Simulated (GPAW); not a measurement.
The system is Si.

```xyz
2
Lattice="0.0000 2.7219 2.7219 2.7219 0.0000 2.7219 2.7219 2.7219 0.0000" Properties=species:S:1:pos:R:3 pbc="T T T"
Si    2.7219    2.7219    2.7219
Si    4.0828    4.0828    4.0828
```

```yaml
Program: GPAW 26.7.0
Task: relaxation of cell and atoms
Functional: RPBE
Dispersion: D3(BJ)
Potentials_or_basis: the program's PAW data sets (release 1.2.1) made for this functional
Cutoff: 600 eV
Basis: pw
k_mesh: 8 × 8 × 8
Occupations: fermi-dirac, width 0.05 eV
Spin: no spin polarisation
```

At the start: pressure -6.4 GPa; volume 20.16 Å³/atom.

Where does the relaxation end?

Over 4 steps the energy falls by 33.0 meV/atom and the volume is 18.67 Å³/atom (-7.4 %); space group Fd-3m (No. 227, to 0.05 Å).

Step by step:
| step | energy change (eV) | largest force (eV/Å) | pressure (GPa) | volume (Å³) |
| --- | --- | --- | --- | --- |
| 1 | 0.0000 | 0.0000 | -6.42 | 40.33 |
| 2 | -0.0252 | 0.0000 | -5.25 | 39.64 |
| 3 | -0.0646 | 0.0000 | 1.11 | 36.91 |
| 4 | -0.0660 | 0.0000 | -0.10 | 37.34 |

Final structure:
```cif
data_structure
_symmetry_space_group_name_H-M 'P 1'
_symmetry_Int_Tables_number 1
_cell_length_a 3.7518
_cell_length_b 3.7518
_cell_length_c 3.7518
_cell_angle_alpha 60.000
_cell_angle_beta 60.000
_cell_angle_gamma 60.000
_cell_volume 37.34
loop_
_atom_site_label
_atom_site_type_symbol
_atom_site_fract_x
_atom_site_fract_y
_atom_site_fract_z
_atom_site_occupancy
Si1 Si 0.50000 0.50000 0.50000 1
Si2 Si 0.75000 0.75000 0.75000 1
```

Caveat: the real-space grid changes only in steps as the cell moves.

The RPBE+D3(BJ) cell relaxation behind this (2 atoms in its input) took 25 s on one thread of Arm Neoverse V2. The host was shared with other jobs.
